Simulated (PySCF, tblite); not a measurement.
# C₆H₄ClNO₂: geometry, infrared bands and NMR shifts

Wanted: the infrared bands and NMR shifts of C₆H₄ClNO₂ (`O=[N+]([O-])c1ccc(Cl)cc1`), by calculation.

Programs: tblite 0.8.0 and PySCF 2.14.0, with density-fitted response routines of our own. Each step states its level of theory. These are calculated values for one molecule in the gas phase, unless marked as measured. Atoms are numbered from 0 throughout.

**Measured values to compare with.**

From Viesser, Ducati, Tormena, Autschbach, PCCP 2018 (ESI), for a solution: 13C shift of C6 in CDCl3 against TMS 141.6 ppm.

How close the calculation comes is told below.

### Step 1. The starting structure

14 atoms, charge 0, multiplicity 1; geometry from: force field or distance geometry start.

Bonds of the start (Å): O0–N1 1.23, N1–O2 1.24, N1–C3 1.47, C3–C4 1.40, C4–C5 1.39, C5–C6 1.40, C6–Cl7 1.73, C6–C8 1.40, C8–C9 1.41, C9–C3 1.41, C4–H10 1.09, C5–H11 1.09, C8–H12 1.08, C9–H13 1.09.

### Step 2. Optimising the geometry with GFN2-xTB

The job: settings as JSON, then the geometry in Å.

```
{"job": {"kind": "relax", "xc": "GFN2-xTB", "basis": "xTB"}, "charge": 0, "multiplicity": 1}
O     -2.978400     0.990700     0.318300
N     -2.394300    -0.063900     0.085300
O     -2.932500    -1.166900    -0.079100
C     -0.923000    -0.019000     0.027100
C     -0.254000     1.188700     0.237800
C      1.138500     1.224200     0.170100
C      1.860300     0.056000    -0.080900
Cl     3.583500     0.106700    -0.142500
C      1.198600    -1.161700    -0.269900
C     -0.206800    -1.204900    -0.211000
H     -0.801200     2.110000     0.424400
H      1.662800     2.163500     0.325000
H      1.750400    -2.067900    -0.455400
H     -0.704400    -2.155900    -0.371200
```

Run with:

```sh
$ OMP_NUM_THREADS=1 python probes_run.py task.json out
```

This one command runs all jobs of the session in turn.

What it wrote:

```text
step      E/eV     max force
  0    -826.85011    1.892
  1    -826.90838    1.015
  2    -826.92748    0.560
  3    -826.93998    0.416
  4    -826.94508    0.276
  5    -826.94929    0.207
  6    -826.95198    0.141
  7    -826.95344    0.135
  8    -826.95518    0.113
  9    -826.95585    0.064
 10    -826.95606    0.023
 11    -826.95612    0.018
 12    -826.95615    0.012
 13    -826.95617    0.011
 14    -826.95618    0.008
```

Relaxation path:

```
step  energy from step 0 (eV)  largest force (eV/Å)
   0                   0.0000                1.8918
   1                  -0.0583                1.0146
   2                  -0.0774                0.5598
   3                  -0.0899                0.4160
   4                  -0.0950                0.2764
   5                  -0.0992                0.2073
   6                  -0.1019                0.1415
   7                  -0.1033                0.1353
   8                  -0.1051                0.1134
   9                  -0.1057                0.0641
  10                  -0.1060                0.0234
  11                  -0.1060                0.0184
  12                  -0.1060                0.0119
  13                  -0.1061                0.0108
  14                  -0.1061                0.0081
```

Distances of close pairs at the start and the end, largest changes first:

```csv
bond,before (Å),after (Å),change (Å)
N1–C3,1.473,1.442,-0.031
C8–C9,1.407,1.380,-0.028
N1–O2,1.238,1.212,-0.026
O0–N1,1.228,1.212,-0.016
C3–C9,1.406,1.390,-0.015
C4–C5,1.395,1.380,-0.015
C5–H11,1.087,1.078,-0.009
C4–H10,1.088,1.079,-0.008
```

The next job starts from the end point, and lists it.

### Step 3. Harmonic vibrations with GFN2-xTB

The job: settings as JSON, then the geometry in Å.

```
{"job": {"kind": "ir", "xc": "GFN2-xTB", "basis": "xTB"}, "charge": 0, "multiplicity": 1}
O     -2.931348     0.971802     0.308636
N     -2.348244    -0.068150     0.091209
O     -2.885681    -1.140647    -0.080803
C     -0.907918    -0.026266     0.033227
C     -0.251129     1.183746     0.227882
C      1.126878     1.223914     0.173458
C      1.835915     0.053301    -0.074492
Cl     3.552259     0.103506    -0.142449
C      1.178624    -1.157220    -0.267621
C     -0.199516    -1.196801    -0.214511
H     -0.830394     2.074105     0.419475
H      1.654058     2.152550     0.321652
H      1.745473    -2.054569    -0.456640
H     -0.739657    -2.119743    -0.361192
```

What it wrote:

```text
mode    cm-1     km/mol
  1      47.5      0.00
  2      84.6      5.33
  3     181.1      4.87
  4     261.4      4.90
  5     298.2      0.77
  6     301.9      0.16
  7     372.1      0.00
  8     445.9      0.72
  9     529.1      2.62
 10     542.6      0.00
 11     598.7      0.17
 12     641.7     10.21
 13     713.8      4.98
 14     734.1     61.38
 15     833.5     12.39
 16     835.3    122.64
 17     867.1      0.00
 18     918.9      0.53
 19     925.1      0.00
 20     994.9      3.43
 21    1094.1     12.10
 22    1117.9      8.38
 23    1137.5    132.67
 24    1187.3     12.93
 25    1242.9      0.40
 26    1332.6    677.09
 27    1335.0      2.73
 28    1405.8      2.01
 29    1430.8     10.07
 30    1569.1    115.14
 31    1576.8      0.30
 32    1662.6    361.77
 33    3101.5      0.13
 34    3102.2      0.17
 35    3113.7      0.15
 36    3114.6      8.62
```

Which atoms move in the most intense modes:

| cm⁻¹ | km/mol | atoms |
| --- | --- | --- |
| 734 | 61.4 | N1 48 %, C3 16 % |
| 834 | 12.4 | H11 19 %, H12 19 %, C3 13 % |
| 835 | 122.6 | N1 23 %, O0 19 %, O2 19 %, C8 11 % |
| 1138 | 132.7 | C3 31 %, H10 16 %, H13 16 % |
| 1187 | 12.9 | H12 22 %, H11 22 %, C3 16 %, H10 11 % |
| 1333 | 677.1 | N1 46 %, O0 26 %, O2 26 % |
| 1569 | 115.1 | C4 23 %, C9 23 %, C8 21 %, C5 21 % |
| 1663 | 361.8 | N1 66 %, O2 17 %, O0 17 % |

### Step 4. Shielding tensors: PBE0/pcSseg-1

The job, as its differences from that of step 3:

```diff
@@ -1,2 +1,2 @@
-{"job": {"kind": "ir", "xc": "GFN2-xTB", "basis": "xTB"}, "charge": 0, "multiplicity": 1}
+{"job": {"kind": "nmr", "xc": "PBE0", "basis": "pcSseg-1"}, "charge": 0, "multiplicity": 1}
 O     -2.931348     0.971802     0.308636
```

Level: GIAO PBE0/pcSseg-1 NMR shielding, non-relativistic, gas phase.

What it wrote:

```text
coarse grid: 13856 points
cycle   1  E = -895.3254061656  dE =  2.359e+00  |g| = 1.164e+00  |ddm| = 4.139e+00
cycle   2  E = -894.8126245656  dE =  5.128e-01  |g| = 2.141e+00  |ddm| = 2.220e+00
cycle   3  E = -895.5676267557  dE = -7.550e-01  |g| = 1.200e-01  |ddm| = 1.493e+00
cycle   4  E = -895.5675931130  dE =  3.364e-05  |g| = 1.157e-01  |ddm| = 2.185e-01
cycle   5  E = -895.5709764576  dE = -3.383e-03  |g| = 2.522e-02  |ddm| = 1.316e-01
cycle   6  E = -895.5711350510  dE = -1.586e-04  |g| = 5.605e-03  |ddm| = 3.349e-02
cycle   7  E = -895.5711419614  dE = -6.910e-06  |g| = 1.584e-03  |ddm| = 6.896e-03
final grid: 133896 points
cycle   8  E = -895.6490756578  dE = -2.503e-05  |g| = 1.344e-02  |ddm| = 5.490e-02
cycle   9  E = -895.6490161762  dE =  5.948e-05  |g| = 2.252e-02  |ddm| = 3.141e-02
cycle  10  E = -895.6491098583  dE = -9.368e-05  |g| = 1.771e-03  |ddm| = 1.920e-02
cycle  11  E = -895.6491104330  dE = -5.748e-07  |g| = 5.796e-04  |ddm| = 1.799e-03
cycle  12  E = -895.6491104955  dE = -6.247e-08  |g| = 2.626e-04  |ddm| = 7.452e-04
cycle  13  E = -895.6491105084  dE = -1.285e-08  |g| = 8.935e-05  |ddm| = 2.522e-04
cycle  14  E = -895.6491105095  dE = -1.171e-09  |g| = 4.041e-05  |ddm| = 9.532e-05
cycle  15  E = -895.6491105099  dE = -3.622e-10  |g| = 7.431e-06  |ddm| = 4.191e-05
converged SCF energy = -895.6491105099

GIAO shielding tensors (ppm)
atom      isotropic    diamagn.    paramagn.     s11        s22        s33       span
  0 O     -286.900     397.538    -684.438   -636.995   -432.246    208.541    845.537
  1 N     -125.016     310.266    -435.282   -270.965   -162.029     57.947    328.912
  2 O     -286.869     397.536    -684.405   -637.018   -432.205    208.616    845.634
  3 C       37.639     255.204    -217.566    -41.800     39.069    115.646    157.446
  4 C       53.735     252.947    -199.211    -38.712     22.894    177.024    215.735
  5 C       51.736     250.364    -198.627    -43.542     40.517    158.233    201.775
  6 C       32.324     255.313    -222.989    -69.405     39.203    127.174    196.579
  7 Cl     686.747    1144.691    -457.943    502.907    605.969    951.367    448.460
  8 C       51.743     250.357    -198.614    -43.521     40.497    158.252    201.773
  9 C       53.738     252.947    -199.209    -38.704     22.891    177.027    215.731
 10 H       23.006      29.817      -6.811     18.921     23.633     26.463      7.542
 11 H       23.963      30.054      -6.091     19.596     23.561     28.732      9.136
 12 H       23.963      30.051      -6.088     19.597     23.563     28.729      9.132
 13 H       23.005      29.813      -6.808     18.922     23.634     26.461      7.539
```

Run time: 52 s. Hardware: 1 thread of Intel Xeon Platinum 8375C at 2.90GHz, shared host; peak memory 0.84 GiB.

The references, computed at this level on geometries of the same kind, shield at (ppm): 1H TMS 31.72, 13C TMS 186.9, 15N NH3 267.7, 17O H2O 336.1, 35Cl HCl 950. Their shielding less the atom's gives the shift. The references are single molecules in the gas phase, so shifts against H2O, NH3, PH3, H3PO4 or CFCl3 are not on the usual liquid scales and can be off by tens of ppm. Atoms listed in one row are averaged.

| atoms | environment | σ (ppm) | δ (ppm) | δ scaled to CDCl3 | measured |
| --- | --- | --- | --- | --- | --- |
| C6 | aromatic carbon bearing chlorine | 32.3 | 154.6 | 149.0 | 141.6 |
| C3 | aromatic carbon bearing nitrogen | 37.6 | 149.3 | 143.8 | – |
| C5, C8 | aromatic CH | 51.7 | 135.2 | 130.0 | – |
| C4, C9 | aromatic CH | 53.7 | 133.2 | 128.1 | – |
| H10, H13 | hydrogen on an aromatic CH | 23.01 | 8.71 | 8.32 | – |
| H11, H12 | hydrogen on an aromatic CH | 23.96 | 7.75 | 7.42 | – |
| O0, O2 | oxygen bonded to N | -286.9 | 623.0 | – | – |
| N1 | nitro nitrogen | -125.0 | 392.7 | – | – |
| Cl7 | chlorine bonded to C | 687 | 263 | – | – |

The scaled column applies a straight-line fit of computed shieldings to shifts measured in CDCl3, with any fitted terms for Cl, Br or S neighbours (root-mean-square error 0.16 ppm for H, 1.9 ppm for C).

Sources of the measured values: solution, CDCl3; Viesser, Ducati, Tormena, Autschbach, PCCP 2018 (ESI), against TMS.

The run also stored atomic charges by several schemes (e):

| atoms | Mulliken | IAO | Hirshfeld | ESP fit |
| --- | --- | --- | --- | --- |
| O0, O2 | -0.31 | -0.39 | -0.18 | -0.42 |
| N1 | 0.24 | 0.58 | 0.24 | 0.70 |
| C3 | 0.07 | 0.02 | 0.02 | 0.16 |
| C4, C9 | -0.02 | -0.13 | -0.03 | -0.32 |
| C5, C8 | 0.07 | -0.16 | -0.05 | 0.09 |
| C6 | -0.24 | 0.01 | 0.03 | -0.18 |
| Cl7 | -0.05 | 0.00 | 0.00 | -0.03 |

Mayer bond orders: O0–N1 1.58, N1–O2 1.58, N1–C3 0.78, C3–C4 1.39, C4–C5 1.44, C5–C6 1.34, C6–Cl7 1.12, C6–C8 1.34, C8–C9 1.44, C9–C3 1.39.

Ring of atoms C3, C4, C5, C6, C8, C9: NICS(0) -9.3, NICS(1) -10.8, NICS(1)zz -25.7 ppm (means of both faces).

### Step 5. Results

| quantity | value |
| --- | --- |
| strongest single infrared mode (GFN2-xTB) | 1333 cm⁻¹, 677 km/mol |
| zero-point energy (GFN2-xTB) | 56.7 kcal/mol |
| 13C shifts against TMS (PBE0/pcSseg-1, means over atoms taken as alike) | 154.6, 149.3, 135.2, 133.2 ppm |
| 1H shifts against TMS (PBE0/pcSseg-1, means over atoms taken as alike) | 8.71, 7.75 ppm |
| 17O shifts against H2O (PBE0/pcSseg-1, means over atoms taken as alike) | 623.0 ppm |
| 15N shifts against NH3 (PBE0/pcSseg-1) | 392.7 ppm |
| 35Cl shifts against HCl (PBE0/pcSseg-1) | 263 ppm |
| measured, and computed on the same scale | C6 δ 141.6, 154.6 ppm |

What this shows: Relaxing lowered the energy by 0.106 eV in 14 steps; the close pair that moved most is N1–C3, from 1.473 to 1.442 Å. No mode is imaginary among the 36: a minimum at this level. GFN2-xTB is a fitted tight-binding method: band positions and strengths are rough. Its intensities can rank the bands wrongly. At PBE0/pcSseg-1: The widest tensor belongs to O0, O2: span 846 ppm, with a paramagnetic part of -684 ppm. The one measured 13C shift is missed by +13.0 ppm (computed less measured, unscaled). Vibration, temperature and solvent are missing from the calculation, and it holds one conformer, so part of the miss against the measured shifts is not the functional's. NICS(1)zz of -26 ppm above the planar ring from C3 marks a diatropic (aromatic) ring current.
